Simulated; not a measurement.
**Ti3C2: freezing in a mode**

This session takes Ti3C2 and sets out to freeze in mode 30 at growing amplitude.

Computed with an electronic-structure code (DFT r2SCAN, scalar-relativistic, plane waves, PAW, unless a step's input says otherwise).

1 further run of the same task is left out (set aside as unsound or not needed). Runs told in other sessions of the task aren't counted.

## (1) The system as given

It takes space group P6_3/mmc (No. 194, hexagonal). Conventional cell: a = 3.064 Å, b = 3.064 Å, c = 15.119 Å, α = 90.00°, β = 90.00°, γ = 120.00°. Ti (site symmetry 3m) is surrounded by 3 C at 2.06 Å. Ti (site symmetry -3m) is surrounded by 6 C at 2.19 Å. C (site symmetry 3m) is surrounded by 6 Ti at 2.06 to 2.19 Å.

Coordinates:

```
Ti C
1.0
     3.06405    0.00000    0.00000
    -1.53202    2.65354    0.00000
     0.00000    0.00000   15.11852
Ti C
6 4
Direct
  0.33333 0.66667 0.84420
  0.66667 0.33333 0.34420
  0.66667 0.33333 0.15580
  0.33333 0.66667 0.65580
  0.00000 0.00000 0.00000
  0.00000 0.00000 0.50000
  0.66667 0.33333 0.91416
  0.33333 0.66667 0.41416
  0.66667 0.33333 0.58584
  0.33333 0.66667 0.08584
```

It goes back to an entry of the Materials Project, which need not be the stable form.

It is the result of an earlier relaxation at this level (volume 12.29 Å³/atom; gap on the mesh: none (metal)).

## (2) The reference cell

The reference gives a free energy of -16041.1505 eV, pressure 0.02 GPa, largest force 0.003 eV/Å and gap on the mesh none (metal). It was computed beforehand with the settings of the runs below.

## (3) Next: freezing in a mode

Mode 30 of the phonon run on this cell, counted from the lowest, is frozen in: each atom moves by x times its row below, so x is the largest displacement.

```
atom     ux     uy      uz
 Ti1  0.000  0.000   0.144
 Ti2  0.000  0.000  -0.144
 Ti3  0.000  0.000  -0.144
 Ti4  0.000  0.000   0.144
 Ti5  0.000  0.000   0.000
 Ti6  0.000  0.000   0.000
  C7  0.000  0.000  -1.000
  C8  0.000  0.000   1.000
  C9  0.000  0.000  -1.000
 C10  0.000  0.000   1.000
```

## (4) x = -0.300 Å

The input, input.yaml:

```yaml
crystal:
  lattice:
    - [3.0640472959, 0.0, 0.0]
    - [-1.5320236479, 2.6535427966, 0.0]
    - [0.0, 0.0, 15.1185181982]
  atoms:
    - { symbol: Ti, position: [0.3333333333, 0.6666666667, 0.8413312369] }
    - { symbol: Ti, position: [0.6666666667, 0.3333333333, 0.3470609809] }
    - { symbol: Ti, position: [0.6666666667, 0.3333333333, 0.1586687631] }
    - { symbol: Ti, position: [0.3333333333, 0.6666666667, 0.6529390191] }
    - { symbol: Ti, position: [0.0, 0.0, 0.0] }
    - { symbol: Ti, position: [0.0, 0.0, 0.5] }
    - { symbol: C, position: [0.6666666667, 0.3333333333, 0.934005845] }
    - { symbol: C, position: [0.3333333333, 0.6666666667, 0.394319416] }
    - { symbol: C, position: [0.6666666667, 0.3333333333, 0.605680584] }
    - { symbol: C, position: [0.3333333333, 0.6666666667, 0.065994155] }
basis:
  ecutwfc: 500
kpoints:
  mp_grid: { grid: [12, 12, 4] }
hamiltonian:
  xc: r2scan
scf:
  occupations: { method: gaussian, width: 0.15 }
output:
  forces: true
  stress: true
  eigenvalues: true
```

On the command line:

```
$ dft run input.yaml --threads 2 --pin off --max-ram 5120MiB --backend cpu --events-out ev --progress --plain --runs-dir out
```

What it wrote, cut to the lines that bear on the results:

```text
Warning: RAYON_NUM_THREADS=2 ignored (pool sized by the plan → 2); use --threads N
[...]
Pseudopotentials: kind: paw
Pseudopotential: Ti, paw, valence charge 12, recommended cutoff 500 eV (meta_gga), Ti.paw
Pseudopotential: C, paw, valence charge 4, recommended cutoff 500 eV (meta_gga), C.paw
Functional definition: r2SCAN
[...]
Crystal: 10 atoms, lattice volume = 122.922 Å³
Basis set: ecut = 500 eV, 3151 PW (Γ), exchange–correlation on 96×96×480 points (64 copies of the dense FFT grid, shifted against one another)
Bands: 54, of which v1, the nominal top of the filled ones, is band 44 counted from 1 (43 counted from 0)
Symmetry: 12 space group operations
Space group: P-3m1 (ITA 164), of the structure as read, at distance tolerance 5.0e-5 Å
k-points: 69 of 576
[...]
SCF iter   1: F=—  HF=-16037.166608 eV  |F-HF|=—  |Δ(HF+E_count)|=         —  Δρ=1.87e-2  dr2=5.01e-1  dr2_τ=7.11e-1  ethr=1.77e-3  ⟨swp⟩=4.9  Hψ=14435  notcnv=0
[...]
SCF iter  12: F=-16037.403137 eV  HF=-16037.403137 eV  |F-HF|=5.35e-8  |Δ(HF+E_count)|=  6.28e-10  Δρ=4.40e-6  dr2=6.75e-8  dr2_τ=2.91e-9  ethr=1.14e-10  ⟨swp⟩=10.3  Hψ=13682  notcnv=0
[...]
SCF converged after 12 iterations
Free energy (F): -16037.403137 eV
[...]
E sigma→0 (E₀):  -16037.383330 eV
Entropy (-TS):   -0.039613 eV (-3.961 meV/atom)
Fermi energy:    13.595260 eV
[...]
--- Forces (eV/Å), atoms counted from 1 ---
  atom   1  Ti     0.00000000    -0.00000000     2.58790625
  atom   2  Ti    -0.00000000     0.00000000    -3.57194176
  atom   3  Ti    -0.00000000     0.00000000    -2.58790625
  atom   4  Ti     0.00000000    -0.00000000     3.57194176
  atom   5  Ti     0.00000000    -0.00000000     0.00000000
  atom   6  Ti     0.00000000     0.00000000     0.00000000
  atom   7  C     -0.00000000    -0.00000000    -6.04265323
  atom   8  C      0.00000000    -0.00000000     5.07018469
[...]
--- Stress (GPa, compression-positive) ---
       11.939036       0.000000      -0.000000
        0.000000      11.939036       0.000000
       -0.000000       0.000000       3.163510
  P = ⅓ Tr σ = 9.0139 GPa (90.139 kbar)
--- Band table (eV; the first three rows and the last of 69) ---
[...]
```

It took 23 s on 2 threads of AMD EPYC 7R43 (Zen 3), shared host; peak memory 1 GiB.

## (5) Point x = 0.225 Å

The input, input.yaml:

```yaml
crystal:
  lattice:
    - [3.0640472959, 0.0, 0.0]
    - [-1.5320236479, 2.6535427966, 0.0]
    - [0.0, 0.0, 15.1185181982]
  atoms:
    - { symbol: Ti, position: [0.3333333333, 0.6666666667, 0.8463447629] }
    - { symbol: Ti, position: [0.6666666667, 0.3333333333, 0.3420474549] }
    - { symbol: Ti, position: [0.6666666667, 0.3333333333, 0.1536552371] }
    - { symbol: Ti, position: [0.3333333333, 0.6666666667, 0.6579525451] }
    - { symbol: Ti, position: [0.0, 0.0, 0.0] }
    - { symbol: Ti, position: [0.0, 0.0, 0.5] }
    - { symbol: C, position: [0.6666666667, 0.3333333333, 0.8992802196] }
    - { symbol: C, position: [0.3333333333, 0.6666666667, 0.4290450414] }
    - { symbol: C, position: [0.6666666667, 0.3333333333, 0.5709549586] }
    - { symbol: C, position: [0.3333333333, 0.6666666667, 0.1007197804] }
basis:
  ecutwfc: 500
kpoints:
  mp_grid: { grid: [12, 12, 4] }
hamiltonian:
  xc: r2scan
scf:
  occupations: { method: gaussian, width: 0.15 }
output:
  forces: true
  stress: true
  eigenvalues: true
```

On the command line:

```
$ dft run input.yaml --threads 2 --pin off --max-ram 5120MiB --backend cpu --events-out ev --progress --plain --runs-dir out
```

What it wrote, cut to the lines that bear on the results:

```text
[...]
SCF converged after 12 iterations
Free energy (F): -16039.007344 eV
[...]
E sigma→0 (E₀):  -16038.990509 eV
Entropy (-TS):   -0.033671 eV (-3.367 meV/atom)
Fermi energy:    13.646939 eV
[...]
--- Forces (eV/Å), atoms counted from 1 ---
  atom   1  Ti     0.00000000    -0.00000000    -2.70691926
  atom   2  Ti     0.00000000     0.00000000     2.15177255
  atom   3  Ti    -0.00000000     0.00000000     2.70691926
  atom   4  Ti    -0.00000000    -0.00000000    -2.15177255
  atom   5  Ti    -0.00000000     0.00000000     0.00000000
  atom   6  Ti     0.00000000     0.00000000     0.00000000
  atom   7  C      0.00000000     0.00000000     4.02631994
  atom   8  C     -0.00000000    -0.00000000    -4.59920459
[...]
--- Stress (GPa, compression-positive) ---
        6.849465       0.000000      -0.000000
        0.000000       6.849465      -0.000000
       -0.000000      -0.000000       1.902491
  P = ⅓ Tr σ = 5.2005 GPa (52.005 kbar)
--- Band table (eV; the first three rows and the last of 69) ---
[...]
```

Wall time 22 s (2 threads of AMD EPYC 7R43 (Zen 3), shared host); peak memory 0.99 GiB.

## (6) x = -0.150 Å

The input, input.yaml:

```yaml
crystal:
  lattice:
    - [3.0640472959, 0.0, 0.0]
    - [-1.5320236479, 2.6535427966, 0.0]
    - [0.0, 0.0, 15.1185181982]
  atoms:
    - { symbol: Ti, position: [0.3333333333, 0.6666666667, 0.8427636729] }
    - { symbol: Ti, position: [0.6666666667, 0.3333333333, 0.3456285449] }
    - { symbol: Ti, position: [0.6666666667, 0.3333333333, 0.1572363271] }
    - { symbol: Ti, position: [0.3333333333, 0.6666666667, 0.6543714551] }
    - { symbol: Ti, position: [0.0, 0.0, 0.0] }
    - { symbol: Ti, position: [0.0, 0.0, 0.5] }
    - { symbol: C, position: [0.6666666667, 0.3333333333, 0.9240842378] }
    - { symbol: C, position: [0.3333333333, 0.6666666667, 0.4042410232] }
    - { symbol: C, position: [0.6666666667, 0.3333333333, 0.5957589768] }
    - { symbol: C, position: [0.3333333333, 0.6666666667, 0.0759157622] }
basis:
  ecutwfc: 500
kpoints:
  mp_grid: { grid: [12, 12, 4] }
hamiltonian:
  xc: r2scan
scf:
  occupations: { method: gaussian, width: 0.15 }
output:
  forces: true
  stress: true
  eigenvalues: true
```

On the command line:

```
$ dft run input.yaml --threads 2 --pin off --max-ram 5120MiB --backend cpu --events-out ev --progress --plain --runs-dir out
```

What it wrote, cut to the lines that bear on the results:

```text
[...]
SCF converged after 11 iterations
Free energy (F): -16040.187032 eV
[...]
E sigma→0 (E₀):  -16040.171653 eV
Entropy (-TS):   -0.030759 eV (-3.076 meV/atom)
Fermi energy:    13.691422 eV
[...]
--- Forces (eV/Å), atoms counted from 1 ---
  atom   1  Ti     0.00000000    -0.00000000     1.55121254
  atom   2  Ti    -0.00000000     0.00000000    -1.79954383
  atom   3  Ti    -0.00000000     0.00000000    -1.55121254
  atom   4  Ti     0.00000000    -0.00000000     1.79954383
  atom   5  Ti     0.00000000    -0.00000000     0.00000000
  atom   6  Ti     0.00000000    -0.00000000     0.00000000
  atom   7  C     -0.00000000     0.00000000    -3.07183759
  atom   8  C      0.00000000    -0.00000000     2.80949742
[...]
--- Stress (GPa, compression-positive) ---
        3.079046       0.000000      -0.000000
        0.000000       3.079046       0.000000
       -0.000000       0.000000       0.926291
  P = ⅓ Tr σ = 2.3615 GPa (23.615 kbar)
--- Band table (eV; the first three rows and the last of 69) ---
[...]
```

Run time: 21 s. Hardware: 2 threads of AMD EPYC 7R43 (Zen 3), shared host; peak memory 1 GiB.

## (7) At x = 0.075 Å

The input, input.yaml:

```yaml
crystal:
  lattice:
    - [3.0640472959, 0.0, 0.0]
    - [-1.5320236479, 2.6535427966, 0.0]
    - [0.0, 0.0, 15.1185181982]
  atoms:
    - { symbol: Ti, position: [0.3333333333, 0.6666666667, 0.8449123269] }
    - { symbol: Ti, position: [0.6666666667, 0.3333333333, 0.3434798909] }
    - { symbol: Ti, position: [0.6666666667, 0.3333333333, 0.1550876731] }
    - { symbol: Ti, position: [0.3333333333, 0.6666666667, 0.6565201091] }
    - { symbol: Ti, position: [0.0, 0.0, 0.0] }
    - { symbol: Ti, position: [0.0, 0.0, 0.5] }
    - { symbol: C, position: [0.6666666667, 0.3333333333, 0.9092018269] }
    - { symbol: C, position: [0.3333333333, 0.6666666667, 0.4191234341] }
    - { symbol: C, position: [0.6666666667, 0.3333333333, 0.5808765659] }
    - { symbol: C, position: [0.3333333333, 0.6666666667, 0.0907981731] }
basis:
  ecutwfc: 500
kpoints:
  mp_grid: { grid: [12, 12, 4] }
hamiltonian:
  xc: r2scan
scf:
  occupations: { method: gaussian, width: 0.15 }
output:
  forces: true
  stress: true
  eigenvalues: true
  write_density: true
  write_potential: true
  elf: true
  volumetric_format: npy
```

On the command line:

```
$ dft run input.yaml --threads 2 --pin off --max-ram 5120MiB --backend cpu --events-out ev --progress --plain --runs-dir out
```

What it wrote, cut to the lines that bear on the results:

```text
Warning: RAYON_NUM_THREADS=2 ignored (pool sized by the plan → 2); use --threads N
[...]
[... 4 set-up lines as earlier in the session ...]
[...]
Crystal: 10 atoms, lattice volume = 122.922 Å³
Basis set: ecut = 500 eV, 3151 PW (Γ), exchange–correlation on 96×96×480 points (64 copies of the dense FFT grid, shifted against one another)
Bands: 54, of which v1, the nominal top of the filled ones, is band 44 counted from 1 (43 counted from 0)
[... 2 set-up lines as earlier in the session ...]
k-points: 69 of 576
[...]
SCF converged after 12 iterations
Free energy (F): -16040.908030 eV
[...]
E sigma→0 (E₀):  -16040.893653 eV
Entropy (-TS):   -0.028753 eV (-2.875 meV/atom)
Fermi energy:    13.723971 eV
[...]
--- Forces (eV/Å), atoms counted from 1 ---
  atom   1  Ti     0.00000000    -0.00000000    -0.88540566
  atom   2  Ti    -0.00000000     0.00000000     0.82453689
  atom   3  Ti    -0.00000000     0.00000000     0.88540566
  atom   4  Ti    -0.00000000    -0.00000000    -0.82453689
  atom   5  Ti    -0.00000000    -0.00000000     0.00000000
  atom   6  Ti     0.00000000    -0.00000000     0.00000000
  atom   7  C     -0.00000000     0.00000000     1.45469310
  atom   8  C     -0.00000000    -0.00000000    -1.52438078
[...]
--- Stress (GPa, compression-positive) ---
        0.776128       0.000000      -0.000000
        0.000000       0.776128      -0.000000
       -0.000000      -0.000000       0.276598
  P = ⅓ Tr σ = 0.6096 GPa (6.096 kbar)
--- Band table (eV; the first three rows and the last of 69) ---
[...]
```

It took 27 s on 2 threads of AMD EPYC 7R43 (Zen 3), shared host; peak memory 0.99 GiB.

Density in a lattice plane of the grid's cell (edges 3.06 and 15.12 Å, at 0.333 of the third edge), which holds Ti and C.

Ten even steps from ' ' (0.10 e/Å³) to '@' (9.76 e/Å³):
```
            
      ......
            
            
            
            
            
      ......
        ..  
            
            
            
      ==@@==
        ::  
            
        ::  
      ==@@==
            
            
            
```
Columns run along the first of these edges and rows up along the second, over one cell in 6 and 20 even steps from the bottom left corner. Atoms in the plane (fractional): Ti at (0.67, 0.34), Ti at (0.67, 0.16), C at (0.67, 0.91), C at (0.67, 0.58).

ELF in the same plane.

Ten even steps from '0' (0.07) to '9' (0.79):
```
303999
606918
021797
000242
656777
000242
021585
606939
404979
020252
444312
696121
041707
030474
686101
020464
051707
696131
333323
020141
```
Columns run along the first of these edges and rows up along the second, over one cell in 6 and 20 even steps from the bottom left corner. Atoms in the plane (fractional): Ti at (0.67, 0.34), Ti at (0.67, 0.16), C at (0.67, 0.91), C at (0.67, 0.58).

Both are smooth fields of the valence electrons: close to the nuclei they are not physical.

The highest ELF values outside the cores: 0.81 in the shell around C, 0.8 Å from C; 0.81 beside C, off the lines to its neighbours, 0.8 Å from C; 0.74 between the atoms, 2.3 Å from Ti.

(Continued in part 2 of 2.)
